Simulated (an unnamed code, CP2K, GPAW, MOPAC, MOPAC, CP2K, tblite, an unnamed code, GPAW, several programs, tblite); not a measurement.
# CO2: cheap methods against density-functional theory

Aim: run CO2 through methods of unlike cost and see what each gets.

Method: no spin polarisation, static lattice; gaps from single points on the cell relaxed beforehand with r²SCAN+rVV10, in MOPAC, CP2K, tblite, the unnamed code, GPAW (versions at each run).

1 further run of the same task is left out (it didn't finish).

**1. Starting point**

It takes space group Cmce (No. 64, orthorhombic). The conventional cell has a = 5.286 Å, b = 4.760 Å, c = 6.427 Å, α = 90.00°, β = 90.00°, γ = 90.00°. Around C (site symmetry 2/m) lie 2 O at 1.16 Å. O (site symmetry m) has 1 C at 1.16 Å in its first shell of neighbours.

As a file:

```xyz
6
Lattice="2.6429 -2.3799 0.0000 2.6429 2.3799 0.0000 0.0000 0.0000 6.4270" Properties=species:S:1:pos:R:3 pbc="T T T"
C     0.0000    0.0000    0.0000
C     2.6429    0.0000    3.2135
O     2.6429   -1.4457    5.7385
O     2.6429    1.4457    0.6886
O     2.6429   -0.9342    2.5250
O     2.6429    0.9342    3.9021
```

The structure type (database structure) is imposed and need not be the compound's stable one.

**2. PM6 (semi-empirical, MOPAC 23.2.5)**

The gap of PM6 and PM7 is a difference of Hartree-Fock-like orbital energies, with no screening; it often comes out too large, and it hangs on the parameters.

run.mop

```
PM6 1SCF GRADIENTS AUX(PRECISION=6) THREADS=1
crystal as a cluster of 2x2x2 conventional cells

C 0.000000 1 4.759748 1 0.000000 1
C 2.642904 1 4.759748 1 3.213517 1
O 2.642904 1 3.314061 1 5.738475 1
O 2.642904 1 6.205435 1 0.688559 1
O 2.642904 1 3.825561 1 2.524958 1
O 2.642904 1 5.693935 1 3.902075 1
C 0.000000 1 4.759748 1 6.427034 1
C 2.642904 1 4.759748 1 9.640550 1
O 2.642904 1 3.314061 1 12.165508 1
O 2.642904 1 6.205435 1 7.115592 1
O 2.642904 1 3.825561 1 8.951992 1
O 2.642904 1 5.693935 1 10.329109 1
C 2.642904 1 7.139622 1 0.000000 1
C 5.285807 1 7.139622 1 3.213517 1
O 5.285807 1 5.693935 1 5.738475 1
O 5.285807 1 8.585309 1 0.688559 1
O 5.285807 1 6.205435 1 2.524958 1
O 5.285807 1 8.073809 1 3.902075 1
C 2.642904 1 7.139622 1 6.427034 1
C 5.285807 1 7.139622 1 9.640550 1
O 5.285807 1 5.693935 1 12.165508 1
O 5.285807 1 8.585309 1 7.115592 1
O 5.285807 1 6.205435 1 8.951992 1
O 5.285807 1 8.073809 1 10.329109 1
C 0.000000 1 0.000000 1 0.000000 1
C 2.642904 1 0.000000 1 3.213517 1
O 2.642904 1 8.073809 1 5.738475 1
O 2.642904 1 1.445687 1 0.688559 1
O 2.642904 1 8.585309 1 2.524958 1
O 2.642904 1 0.934187 1 3.902075 1
C 0.000000 1 0.000000 1 6.427034 1
C 2.642904 1 0.000000 1 9.640550 1
O 2.642904 1 8.073809 1 12.165508 1
O 2.642904 1 1.445687 1 7.115592 1
O 2.642904 1 8.585309 1 8.951992 1
O 2.642904 1 0.934187 1 10.329109 1
C 2.642904 1 2.379874 1 0.000000 1
C 5.285807 1 2.379874 1 3.213517 1
O 5.285807 1 0.934187 1 5.738475 1
O 5.285807 1 3.825561 1 0.688559 1
O 5.285807 1 1.445687 1 2.524958 1
O 5.285807 1 3.314061 1 3.902075 1
C 2.642904 1 2.379874 1 6.427034 1
C 5.285807 1 2.379874 1 9.640550 1
O 5.285807 1 0.934187 1 12.165508 1
O 5.285807 1 3.825561 1 7.115592 1
O 5.285807 1 1.445687 1 8.951992 1
O 5.285807 1 3.314061 1 10.329109 1
C 5.285807 1 4.759748 1 0.000000 1
C 7.928711 1 4.759748 1 3.213517 1
O 7.928711 1 3.314061 1 5.738475 1
O 7.928711 1 6.205435 1 0.688559 1
O 7.928711 1 3.825561 1 2.524958 1
O 7.928711 1 5.693935 1 3.902075 1
C 5.285807 1 4.759748 1 6.427034 1
C 7.928711 1 4.759748 1 9.640550 1
O 7.928711 1 3.314061 1 12.165508 1
O 7.928711 1 6.205435 1 7.115592 1
O 7.928711 1 3.825561 1 8.951992 1
O 7.928711 1 5.693935 1 10.329109 1
C 7.928711 1 7.139622 1 0.000000 1
C 0.000000 1 7.139622 1 3.213517 1
O 0.000000 1 5.693935 1 5.738475 1
O 0.000000 1 8.585309 1 0.688559 1
O 0.000000 1 6.205435 1 2.524958 1
O 0.000000 1 8.073809 1 3.902075 1
C 7.928711 1 7.139622 1 6.427034 1
C 0.000000 1 7.139622 1 9.640550 1
O 0.000000 1 5.693935 1 12.165508 1
O 0.000000 1 8.585309 1 7.115592 1
O 0.000000 1 6.205435 1 8.951992 1
O 0.000000 1 8.073809 1 10.329109 1
C 5.285807 1 0.000000 1 0.000000 1
C 7.928711 1 0.000000 1 3.213517 1
O 7.928711 1 8.073809 1 5.738475 1
O 7.928711 1 1.445687 1 0.688559 1
O 7.928711 1 8.585309 1 2.524958 1
O 7.928711 1 0.934187 1 3.902075 1
C 5.285807 1 0.000000 1 6.427034 1
C 7.928711 1 0.000000 1 9.640550 1
O 7.928711 1 8.073809 1 12.165508 1
O 7.928711 1 1.445687 1 7.115592 1
O 7.928711 1 8.585309 1 8.951992 1
O 7.928711 1 0.934187 1 10.329109 1
C 7.928711 1 2.379874 1 0.000000 1
C 0.000000 1 2.379874 1 3.213517 1
O 0.000000 1 0.934187 1 5.738475 1
O 0.000000 1 3.825561 1 0.688559 1
O 0.000000 1 1.445687 1 2.524958 1
O 0.000000 1 3.314061 1 3.902075 1
C 7.928711 1 2.379874 1 6.427034 1
C 0.000000 1 2.379874 1 9.640550 1
O 0.000000 1 0.934187 1 12.165508 1
O 0.000000 1 3.825561 1 7.115592 1
O 0.000000 1 1.445687 1 8.951992 1
O 0.000000 1 3.314061 1 10.329109 1
Tv 10.571615 1 0.000000 1 0.000000 1
Tv 0.000000 1 9.519496 1 0.000000 1
Tv 0.000000 1 0.000000 1 12.854067 1
```

On the command line:

```sh
> mopac run.mop
```

Log:

```text
be used
 *  1SCF       - DO 1 SCF AND THEN STOP
 *  THREADS=1  - MULTI-THREADING NOT USED
 *  T=         - A TIME OF 172800.0 SECONDS REQUESTED
 *  DUMP=N     - RESTART FILE WRITTEN EVERY 7200.0 SECONDS REQUESTED
 *  AUX        - OUTPUT AUXILIARY INFORMATION
 *  GRADIENTS  - ALL GRADIENTS TO BE PRINTED
 *******************************************************************************
PM6 1SCF GRADIENTS AUX(PRECISION=6) THREADS=1
 crystal as a cluster of 2x2x2 conventional cells

   ATOM   CHEMICAL          X               Y               Z
  NUMBER   SYMBOL      (ANGSTROMS)     (ANGSTROMS)     (ANGSTROMS)

     1       C          0.00000000  *   4.75974800  *   0.00000000  *
     2       C          2.64290400  *   4.75974800  *   3.21351700  *
     3       O          2.64290400  *   3.31406100  *   5.73847500  *
[... 95 lines of this table left out ...]
    99      Tv          0.00000000  *   0.00000000  *  12.85406700  *

                   THE SYSTEM IS A SOLID

                UNIT CELL TRANSLATION VECTORS

              X                Y              Z
    T1 =    10.5716150      0.0000000      0.0000000
    T2 =     0.0000000      9.5194960      0.0000000
    T3 =     0.0000000      0.0000000     12.8540670

          CARTESIAN COORDINATES

    NO.       ATOM           X           Y           Z

     1         C          0.0000      4.7597      0.0000
     2         C          2.6429      4.7597      3.2135
     3         O          2.6429      3.3141      5.7385
[... 92 lines of this table left out ...]
    96         O          0.0000      3.3141     10.3291

 General Reference for PM6:
 "Optimization of Parameters for Semiempirical Methods V: Modification of NDDO Approximations
 and Application to 70 Elements", J. J. P. Stewart, J. Mol. Mod., 13, 1173-1213 (2007)

           Empirical Formula: C32 O64  =    96 atoms

      RHF CALCULATION, NO. OF DOUBLY OCCUPIED LEVELS = 256

                   THE SYSTEM IS A SOLID

                UNIT CELL TRANSLATION VECTORS

              X                Y              Z
    T1 =    10.5716150      0.0000000      0.0000000
    T2 =     0.0000000      9.5194960      0.0000000
    T3 =     0.0000000      0.0000000     12.8540670

 -------------------------------------------------------------------------------
 PM6 1SCF GRADIENTS AUX(PRECISION=6) THREADS=1
 crystal as a cluster of 2x2x2 conventional cells

     1SCF WAS SPECIFIED, SO BFGS WAS NOT USED
     SCF FIELD WAS ACHIEVED

                              PM6 CALCULATION
                                                       MOPAC v23.2.5 Linux

          FINAL HEAT OF FORMATION =      -2708.48957 KCAL/MOL =  -11332.32035 KJ/MOL
          H.o.F. per unit cell    =        -84.64030 KCAL, for 32 unit cells, unit cell = C1 O2

          GRADIENT NORM           =        370.88772          =       37.85357 PER ATOM
          IONIZATION POTENTIAL    =         13.074194 EV
          HOMO LUMO ENERGIES (EV) =        -13.074  0.111
          NO. OF FILLED LEVELS    =        256
          MOLECULAR WEIGHT        =       1408.3136         POINT GROUP:  C1

          VOLUME OF UNIT CELL     =       1293.588 CUBIC ANGSTROMS

          DENSITY                 =          1.808 GRAMS/CC
                              A   =         10.572 ANGSTROMS
                              B   =          9.519 ANGSTROMS
                              C   =         12.854 ANGSTROMS
                            ALPHA =         90.000 DEGREES
                            BETA  =         90.000 DEGREES
                            GAMMA =         90.000 DEGREES

[... 24 lines left out ...]
       FINAL  POINT  AND  DERIVATIVES
[... 148 lines left out ...]
    147         49  C    CARTESIAN Z     0.000000      0.111672  KCAL/ANGSTROM
    148         50  C    CARTESIAN X     7.928711     -0.000285  KCAL/ANGSTROM
    149         50  C    CARTESIAN Y     4.759748      0.112665  KCAL/ANGSTROM
    150         50  C    CARTESIAN Z     3.213517      0.112255  KCAL/ANGSTROM
    151         51  O    CARTESIAN X     7.928711      0.000303  KCAL/ANGSTROM
    152         51  O    CARTESIAN Y     3.314061    -20.074317  KCAL/ANGSTROM
    153         51  O    CARTESIAN Z     5.738475     14.560345  KCAL/ANGSTROM
    154         52  O    CARTESIAN X     7.928711     -0.000071  KCAL/ANGSTROM
    155         52  O    CARTESIAN Y     6.205435     19.954561  KCAL/ANGSTROM
    156         52  O    CARTESIAN Z     0.688559    -14.679864  KCAL/ANGSTROM
    157         53  O    CARTESIAN X     7.928711     -0.000103  KCAL/ANGSTROM
    158         53  O    CARTESIAN Y     3.825561     19.962834  KCAL/ANGSTROM
    159         53  O    CARTESIAN Z     2.524958     14.568297  KCAL/ANGSTROM
    160         54  O    CARTESIAN X     7.928711      0.00
[...]
ESIAN Y     3.314061    -20.074288  KCAL/ANGSTROM
    288         96  O    CARTESIAN Z    10.329109    -14.679794  KCAL/ANGSTROM
    289         97 Tv    CARTESIAN X    10.571615    -45.403077  KCAL/ANGSTROM
    290         97 Tv    CARTESIAN Y     0.000000     -0.000948  KCAL/ANGSTROM
    291         97 Tv    CARTESIAN Z     0.000000      0.000211  KCAL/ANGSTROM
    292         98 Tv    CARTESIAN X     0.000000      0.000537  KCAL/ANGSTROM
    293         98 Tv    CARTESIAN Y     9.519496   -216.151606  KCAL/ANGSTROM
    294         98 Tv    CARTESIAN Z     0.000000      0.222867  KCAL/ANGSTROM
    295         99 Tv    CARTESIAN X     0.000000     -0.000284  KCAL/ANGSTROM
    296         99 Tv    CARTESIAN Y     0.000000    160.116162  KCAL/ANGSTROM
    297         99 Tv    CARTESIAN Z    12.854067   -154.318038  KCAL/ANGSTROM

   ATOM   CHEMICAL          X               Y               Z
  NUMBER   SYMBOL      (ANGSTROMS)     (ANGSTROMS)     (ANGSTROMS)

     1       C          0.00000000  *   4.75974800  *   0.00000000  *
     2       C          2.64290400  *   4.75974800  *   3.21351700  *
     3       O          2.64290400  *   3.31406100  *   5.73847500  *
[... 95 lines of this table left out ...]
    99      Tv          0.00000000  *   0.00000000  *  12.85406700  *

                             CARTESIAN COORDINATES

   1    C        0.000000000     4.759748000     0.000000000
   2    C        2.642904000     4.759748000     3.213517000
   3    O        2.642904000     3.314061000     5.738475000
[... 92 lines of this table left out ...]
  96    O        0.000000000     3.314061000    10.329109000

           Empirical Formula: C32 O64  =    96 atoms

                  EIGENVALUES
 -35.88875 -35.86488 -35.86488 -35.83992 -35.82294 -35.82294 -35.81341 -35.81341
 -35.80872 -35.80872 -35.80872 -35.80872 -35.80763 -35.80763 -35.80762 -35.80762
 -35.80750 -35.80750 -35.80749 -35.80749 -35.80271 -35.80271 -35.80271 -35.80271
[... 44 lines of this table left out ...]
   3.95188   3.95188   3.96544   3.96651   3.96651   4.00295   4.00295   4.03918

              NET ATOMIC CHARGES AND DIPOLE CONTRIBUTIONS

  ATOM NO.   TYPE          CHARGE      No. of ELECS.   s-Pop       p-Pop
    1          C           0.740420        3.2596     1.03467     2.22491
    2          C           0.740420        3.2596     1.03467     2.22491
    3          O          -0.370210        6.3702     1.83834     4.53187
[... 92 lines of this table left out ...]
   96          O          -0.370210        6.3702     1.83834     4.53187

          ATOMIC ORBITAL ELECTRON POPULATIONS

     Atom    s        px        py        pz
    1  C   1.03467   0.71404   0.76775   0.74312
    2  C   1.03467   0.71404   0.76775   0.74312
    3  O   1.83834   1.64290   1.38499   1.50397
[... 92 lines of this table left out ...]
   96  O   1.83834   1.64290   1.38499   1.50397

 **********************
 *                    *
 * JOB ENDED NORMALLY *
 *                    *
 **********************

 TOTAL JOB TIME:             2.57 SECONDS

 == MOPAC DONE ==
```

It took 2.7 s on 1 thread of Arm Neoverse V2, shared host; peak memory 0.035 GiB.

Gap 13.19 eV. The 96 atoms of the cluster fold only a few k-points onto the zone centre, so gap and energy may not be converged in the cluster's size.

**3. PM7 (semi-empirical, MOPAC 23.2.5)**

run.mop

```
PM7 1SCF GRADIENTS AUX(PRECISION=6) THREADS=1
crystal as a cluster of 2x2x2 conventional cells

C 0.000000 1 4.759748 1 0.000000 1
C 2.642904 1 4.759748 1 3.213517 1
O 2.642904 1 3.314061 1 5.738475 1
O 2.642904 1 6.205435 1 0.688559 1
O 2.642904 1 3.825561 1 2.524958 1
O 2.642904 1 5.693935 1 3.902075 1
C 0.000000 1 4.759748 1 6.427034 1
C 2.642904 1 4.759748 1 9.640550 1
O 2.642904 1 3.314061 1 12.165508 1
O 2.642904 1 6.205435 1 7.115592 1
O 2.642904 1 3.825561 1 8.951992 1
O 2.642904 1 5.693935 1 10.329109 1
C 2.642904 1 7.139622 1 0.000000 1
C 5.285807 1 7.139622 1 3.213517 1
O 5.285807 1 5.693935 1 5.738475 1
O 5.285807 1 8.585309 1 0.688559 1
O 5.285807 1 6.205435 1 2.524958 1
O 5.285807 1 8.073809 1 3.902075 1
C 2.642904 1 7.139622 1 6.427034 1
C 5.285807 1 7.139622 1 9.640550 1
O 5.285807 1 5.693935 1 12.165508 1
O 5.285807 1 8.585309 1 7.115592 1
O 5.285807 1 6.205435 1 8.951992 1
O 5.285807 1 8.073809 1 10.329109 1
C 0.000000 1 0.000000 1 0.000000 1
C 2.642904 1 0.000000 1 3.213517 1
O 2.642904 1 8.073809 1 5.738475 1
O 2.642904 1 1.445687 1 0.688559 1
O 2.642904 1 8.585309 1 2.524958 1
O 2.642904 1 0.934187 1 3.902075 1
C 0.000000 1 0.000000 1 6.427034 1
C 2.642904 1 0.000000 1 9.640550 1
O 2.642904 1 8.073809 1 12.165508 1
O 2.642904 1 1.445687 1 7.115592 1
O 2.642904 1 8.585309 1 8.951992 1
O 2.642904 1 0.934187 1 10.329109 1
C 2.642904 1 2.379874 1 0.000000 1
C 5.285807 1 2.379874 1 3.213517 1
O 5.285807 1 0.934187 1 5.738475 1
O 5.285807 1 3.825561 1 0.688559 1
O 5.285807 1 1.445687 1 2.524958 1
O 5.285807 1 3.314061 1 3.902075 1
C 2.642904 1 2.379874 1 6.427034 1
C 5.285807 1 2.379874 1 9.640550 1
O 5.285807 1 0.934187 1 12.165508 1
O 5.285807 1 3.825561 1 7.115592 1
O 5.285807 1 1.445687 1 8.951992 1
O 5.285807 1 3.314061 1 10.329109 1
C 5.285807 1 4.759748 1 0.000000 1
C 7.928711 1 4.759748 1 3.213517 1
O 7.928711 1 3.314061 1 5.738475 1
O 7.928711 1 6.205435 1 0.688559 1
O 7.928711 1 3.825561 1 2.524958 1
O 7.928711 1 5.693935 1 3.902075 1
C 5.285807 1 4.759748 1 6.427034 1
C 7.928711 1 4.759748 1 9.640550 1
O 7.928711 1 3.314061 1 12.165508 1
O 7.928711 1 6.205435 1 7.115592 1
O 7.928711 1 3.825561 1 8.951992 1
O 7.928711 1 5.693935 1 10.329109 1
C 7.928711 1 7.139622 1 0.000000 1
C 0.000000 1 7.139622 1 3.213517 1
O 0.000000 1 5.693935 1 5.738475 1
O 0.000000 1 8.585309 1 0.688559 1
O 0.000000 1 6.205435 1 2.524958 1
O 0.000000 1 8.073809 1 3.902075 1
C 7.928711 1 7.139622 1 6.427034 1
C 0.000000 1 7.139622 1 9.640550 1
O 0.000000 1 5.693935 1 12.165508 1
O 0.000000 1 8.585309 1 7.115592 1
O 0.000000 1 6.205435 1 8.951992 1
O 0.000000 1 8.073809 1 10.329109 1
C 5.285807 1 0.000000 1 0.000000 1
C 7.928711 1 0.000000 1 3.213517 1
O 7.928711 1 8.073809 1 5.738475 1
O 7.928711 1 1.445687 1 0.688559 1
O 7.928711 1 8.585309 1 2.524958 1
O 7.928711 1 0.934187 1 3.902075 1
C 5.285807 1 0.000000 1 6.427034 1
C 7.928711 1 0.000000 1 9.640550 1
O 7.928711 1 8.073809 1 12.165508 1
O 7.928711 1 1.445687 1 7.115592 1
O 7.928711 1 8.585309 1 8.951992 1
O 7.928711 1 0.934187 1 10.329109 1
C 7.928711 1 2.379874 1 0.000000 1
C 0.000000 1 2.379874 1 3.213517 1
O 0.000000 1 0.934187 1 5.738475 1
O 0.000000 1 3.825561 1 0.688559 1
O 0.000000 1 1.445687 1 2.524958 1
O 0.000000 1 3.314061 1 3.902075 1
C 7.928711 1 2.379874 1 6.427034 1
C 0.000000 1 2.379874 1 9.640550 1
O 0.000000 1 0.934187 1 12.165508 1
O 0.000000 1 3.825561 1 7.115592 1
O 0.000000 1 1.445687 1 8.951992 1
O 0.000000 1 3.314061 1 10.329109 1
Tv 10.571615 1 0.000000 1 0.000000 1
Tv 0.000000 1 9.519496 1 0.000000 1
Tv 0.000000 1 0.000000 1 12.854067 1
```

On the command line:

```sh
> mopac run.mop
```

Log (excerpt; [...] marks lines left out):

```text
[...]
           Empirical Formula: C32 O64  =    96 atoms
[...]
     SCF FIELD WAS ACHIEVED
[...]
                                                       MOPAC v23.2.5 Linux
          FINAL HEAT OF FORMATION =      -2816.18904 KCAL/MOL =  -11782.93493 KJ/MOL
          H.o.F. per unit cell    =        -88.00591 KCAL, for 32 unit cells, unit cell = C1 O2
          GRADIENT NORM           =        297.91877          =       30.40621 PER ATOM
          IONIZATION POTENTIAL    =         12.165057 EV
          HOMO LUMO ENERGIES (EV) =        -12.165  1.092
          NO. OF FILLED LEVELS    =        256
          MOLECULAR WEIGHT        =       1408.3136         POINT GROUP:  C1
          VOLUME OF UNIT CELL     =       1293.588 CUBIC ANGSTROMS
          DENSITY                 =          1.808 GRAMS/CC
                              A   =         10.572 ANGSTROMS
                              B   =          9.519 ANGSTROMS
                              C   =         12.854 ANGSTROMS
[...]
              NET ATOMIC CHARGES AND DIPOLE CONTRIBUTIONS
  ATOM NO.   TYPE          CHARGE      No. of ELECS.   s-Pop       p-Pop
    1          C           0.721832        3.2782     1.09013     2.18804
    2          C           0.721832        3.2782     1.09013     2.18804
    3          O          -0.360916        6.3609     1.86964     4.49128
    4          O          -0.360916        6.3609     1.86964     4.49128
    5          O          -0.360916        6.3609     1.86964     4.49128
    6          O          -0.360916        6.3609     1.86964     4.49128
    7          C           0.721832        3.2782     1.09013     2.18804
    8          C           0.721832        3.2782     1.09013     2.18804
    9          O          -0.360916        6.3609     1.86964     4.49128
   10          O          -0.360916        6.3609     1.86964     4.49128
   11          O          -0.360916        6.3609     1.86964     4.49128
   12          O          -0.360916        6.3609     1.86964     4.49128
[...]
 * JOB ENDED NORMALLY *
[...]
```

Wall time 2.7 s (1 thread of Arm Neoverse V2, shared host); peak memory 0.037 GiB.

Gap 13.26 eV. The 96 atoms of the cluster fold only a few k-points onto the zone centre, so gap and energy may not be converged in the cluster's size.

Further single points at scaled volumes (the reference cell, shape and fractional coordinates held; logs not shown):

| volume (Å³/atom) | energy (meV/atom, from the lowest) |
| --- | --- |
| 11.86 | 130.9 |
| 12.67 | 39.2 |
| 13.47 | 0.0 |
| 14.28 | 3.8 |
| 15.09 | 42.1 |

A third-order Birch-Murnaghan fit gives V₀ = 13.79 Å³ an atom and B₀ = 133 GPa, with shape and fractional coordinates held. Such scaling stretches the stiff bonds within layers or molecular units too, so it hides the weak binding between them and B₀ can lie far above the relaxed modulus.

**4. GFN1-xTB (tight binding, tblite 0.8.0)**

run.py

```python
import json
from ase import Atoms
from ase.build import make_supercell
from ase.units import Bohr, GPa, Hartree
from tblite.interface import Calculator

atoms = Atoms(['C', 'C', 'O', 'O', 'O', 'O'],
              cell=[[2.64290367, -2.37987408, 0.0], [2.64290367, 2.37987408, 0.0], [0.0, 0.0, 6.42703353]],
              scaled_positions=[[0.0, 0.0, 0.0], [0.5, 0.5, 0.5], [0.803731878, 0.196268122, 0.892865252], [0.196268122, 0.803731878, 0.107134748], [0.696268122, 0.303731878, 0.392865252], [0.303731878, 0.696268122, 0.607134748]],
              pbc=True)
cluster = make_supercell(atoms, [[2, 2, 0], [-2, 2, 0], [0, 0, 2]])
calc = Calculator('GFN1-xTB', cluster.numbers, cluster.positions / Bohr, lattice=cluster.cell[:] / Bohr, periodic=cluster.pbc)
calc.set('temperature', 0.02 / Hartree)
calc.set('max-iter', 150)
res = calc.singlepoint()
levels = res.get('orbital-energies') * Hartree
nv = round(res.get('orbital-occupations').sum() / 2)
cells = len(cluster) // len(atoms)
out = {'energy_per_cell': res.get('energy') * Hartree / cells, 'homo': levels[nv - 1], 'lumo': levels[nv],
       'stress': (-res.get('virial') * Hartree / cluster.get_volume() / GPa).tolist(), 'charges': res.get('charges')[:len(atoms)].tolist(), 'electrons': 2 * nv / cells}
json.dump(out, open('results.json', 'w'))
for key, value in out.items():
    print(key, value)
```

On the command line:

```sh
> python run.py
```

Log:

```text
------------------------------------------------------------
  cycle        total energy    energy error   density error
------------------------------------------------------------
      1     -353.7381690134  -3.5721039E+02   9.5359651E-01
      2     -369.4208711171  -1.5682702E+01   3.8016411E-01
      3     -369.5744470616  -1.5357594E-01   2.1685682E-01
      4     -369.5244144457   5.0032616E-02   5.7932867E-02
      5     -369.5985804874  -7.4166042E-02   4.0236388E-03
      6     -369.5989215289  -3.4104153E-04   7.5072862E-04
      7     -369.5989297026  -8.1736959E-06   4.0341890E-04
      8     -369.5989330744  -3.3717548E-06   1.1240023E-06
      9     -369.5989330744  -2.5181635E-11   5.7778658E-07
------------------------------------------------------------

energy_per_cell -628.5812026301246
homo -16.310408475618836
lumo -8.046857833850044
stress [[0.30691561989383603, 2.076246686981314e-09, 1.5374980207162437e-09], [2.076246680011313e-09, -12.7922478024311, -2.2493949636699574e-06], [1.5374980255918123e-09, -2.249394961329854e-06, -7.172811598607778]]
charges [0.7550992932173162, 0.755100057002084, -0.3775501475495149, -0.37755018120109507, -0.3775496020853535, -0.3775504577584836]
electrons 32.0
```

Gap 8.26 eV; pressure -6.6 GPa. The 96 atoms of the cluster fold only a few k-points onto the zone centre, so gap and energy may not be converged in the cluster's size.

Further single points at scaled volumes (the reference cell, shape and fractional coordinates held; logs not shown):

| volume (Å³/atom) | energy (meV/atom, from the lowest) |
| --- | --- |
| 11.86 | 41.2 |
| 12.67 | 0.0 |
| 13.47 | 11.6 |
| 14.28 | 62.2 |
| 15.09 | 141.7 |

A third-order Birch-Murnaghan fit gives V₀ = 12.86 Å³ an atom and B₀ = 153 GPa, with shape and fractional coordinates held. Such scaling stretches the stiff bonds within layers or molecular units too, so it hides the weak binding between them and B₀ can lie far above the relaxed modulus.

[end of part 1 of 2]
